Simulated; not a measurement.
Molecular dynamics of CsBaPS$_{4}$

The input (input.yaml):

```yaml
accuracy: low
crystal:
  lattice:
    - [11.985407, 0.0, 0.0]
    - [0.0, 6.946749, 0.0]
    - [0.0, 0.0, 10.24381]
  atoms:
    - { symbol: Cs, position: [0.928282, 0.25, 0.85941] }
    - { symbol: Cs, position: [0.428282, 0.25, 0.64059] }
    - { symbol: Cs, position: [0.071718, 0.75, 0.14059] }
    - { symbol: Cs, position: [0.571718, 0.75, 0.35941] }
    - { symbol: Ba, position: [0.851183, 0.25, 0.400185] }
    - { symbol: Ba, position: [0.351183, 0.25, 0.099815] }
    - { symbol: Ba, position: [0.148817, 0.75, 0.599815] }
    - { symbol: Ba, position: [0.648817, 0.75, 0.900185] }
    - { symbol: P, position: [0.67583, 0.25, 0.116305] }
    - { symbol: P, position: [0.17583, 0.25, 0.383695] }
    - { symbol: P, position: [0.32417, 0.75, 0.883695] }
    - { symbol: P, position: [0.82417, 0.75, 0.616305] }
    - { symbol: S, position: [0.774771, 0.00919, 0.127141] }
    - { symbol: S, position: [0.274771, 0.49081, 0.372859] }
    - { symbol: S, position: [0.225229, 0.50919, 0.872859] }
    - { symbol: S, position: [0.725229, 0.99081, 0.627141] }
    - { symbol: S, position: [0.225229, 0.99081, 0.872859] }
    - { symbol: S, position: [0.725229, 0.50919, 0.627141] }
    - { symbol: S, position: [0.774771, 0.49081, 0.127141] }
    - { symbol: S, position: [0.274771, 0.00919, 0.372859] }
    - { symbol: S, position: [0.570927, 0.25, 0.27514] }
    - { symbol: S, position: [0.070927, 0.25, 0.22486] }
    - { symbol: S, position: [0.429073, 0.75, 0.72486] }
    - { symbol: S, position: [0.929073, 0.75, 0.77514] }
    - { symbol: S, position: [0.58754, 0.25, 0.943666] }
    - { symbol: S, position: [0.08754, 0.25, 0.556334] }
    - { symbol: S, position: [0.41246, 0.75, 0.056334] }
    - { symbol: S, position: [0.91246, 0.75, 0.443666] }
basis:
  ecutwfc: 420.0
kpoints:
  mp_grid: { grid: [1, 1, 1] }
hamiltonian:
  xc: pbe
scf:
  occupations: { method: fermi_dirac, width: 0.05 }
  lower_state_search: "off"
md:
  timestep: 2
  n_steps: 180
  ensemble: nvt_langevin
  temperature: 900.0
  initial_velocities: maxwell_boltzmann
  seed: 462302
  friction: 0.05
```

Launched with:

```bash
$ dft run input.yaml --threads 2 --pin off --max-ram 5120MiB --backend cpu --events-out ev --progress --plain --runs-dir out
```

It starts from an unrelaxed structure (largest force component 0.39 eV/Å).

Output, in part (step lines):

```
md step     0: t =     0.00 fs  T =   867.9 K  F+E_penalty+E_count = -63967.89154674 eV  E_kin = 3.141018 eV  (8 SCF iters)
md step     1: t =     2.00 fs  T =   825.9 K  F+E_penalty+E_count = -63967.87116056 eV  E_kin = 2.989282 eV  (8 SCF iters)
md step     2: t =     4.00 fs  T =   768.8 K  F+E_penalty+E_count = -63967.79437392 eV  E_kin = 2.782456 eV  (8 SCF iters)
md step     3: t =     6.00 fs  T =   677.0 K  F+E_penalty+E_count = -63967.70304444 eV  E_kin = 2.450359 eV  (7 SCF iters)
md step     4: t =     8.00 fs  T =   629.3 K  F+E_penalty+E_count = -63967.62215178 eV  E_kin = 2.277451 eV  (7 SCF iters)
md step     5: t =    10.00 fs  T =   664.2 K  F+E_penalty+E_count = -63967.52425086 eV  E_kin = 2.404104 eV  (7 SCF iters)
md step     6: t =    12.00 fs  T =   593.2 K  F+E_penalty+E_count = -63967.40804071 eV  E_kin = 2.147122 eV  (7 SCF iters)
md step     7: t =    14.00 fs  T =   631.0 K  F+E_penalty+E_count = -63967.31502909 eV  E_kin = 2.283736 eV  (6 SCF iters)
[... lines left out ...]
md step   180: t =   360.00 fs  T =  1133.0 K  F+E_penalty+E_count = -63965.95452610 eV  E_kin = 4.100805 eV  (8 SCF iters)
```

The steps, from the saved trajectory:

```csv
time (fs),T (K),potential energy less start (eV)
0,868,0.000
12,593,0.484
24,657,0.923
36,829,1.563
48,1141,1.785
60,1082,1.863
72,873,2.024
84,873,2.030
96,1067,1.976
108,978,2.012
120,1010,2.086
132,723,2.463
144,720,2.231
156,903,1.957
168,920,1.737
180,1265,1.512
192,1107,1.551
204,808,2.129
216,819,2.071
228,850,1.872
240,1018,1.654
252,764,1.665
264,833,1.849
276,829,1.168
288,887,1.186
300,1121,1.285
312,920,1.692
324,1072,1.984
336,958,2.150
348,711,2.620
360,1133,1.937
```

All steps were run. A run of 0.36 ps of so small a system gives no equilibrium averages. Limits of this set-up: coarse k mesh, low accuracy level.

Mean squared displacements from the first frame to the last, about the centre of mass: Cs 0.36 Å², Ba 0.11 Å², P 0.11 Å², S 0.25 Å².

Last frame:

```xyz
28
Lattice="11.9854 0.0000 0.0000 0.0000 6.9467 0.0000 0.0000 0.0000 10.2438" Properties=species:S:1:pos:R:3
Cs 11.792 1.849 9.062
Cs 4.668 2.027 6.620
Cs 0.980 4.809 1.558
Cs 6.275 5.278 3.916
Ba 10.085 1.358 4.012
Ba 4.240 1.570 0.784
Ba 1.667 5.066 5.758
Ba 7.890 5.185 9.408
P 8.130 1.989 1.074
P 2.144 1.944 3.995
P 3.847 5.305 8.568
P 9.977 5.415 6.410
S 9.657 0.525 0.812
S 3.186 3.608 3.349
S 2.542 3.561 8.557
S 8.423 6.616 6.293
S 2.655 6.903 8.386
S 9.344 3.521 6.630
S 8.871 3.821 1.733
S 3.619 0.449 4.075
S 6.892 1.404 2.659
S 0.877 1.203 2.305
S 5.401 5.188 7.288
S 11.231 5.684 8.038
S 7.003 2.197 9.666
S 1.138 1.852 5.644
S 4.750 5.298 0.115
S 11.052 5.297 4.672
```

Run time: 22 min on 2 threads of Intel(R) Xeon(R) Platinum 8175M CPU @ 2.50GHz (Skylake/Cascade Lake), with other jobs on the host, peak memory 0.85 GiB.
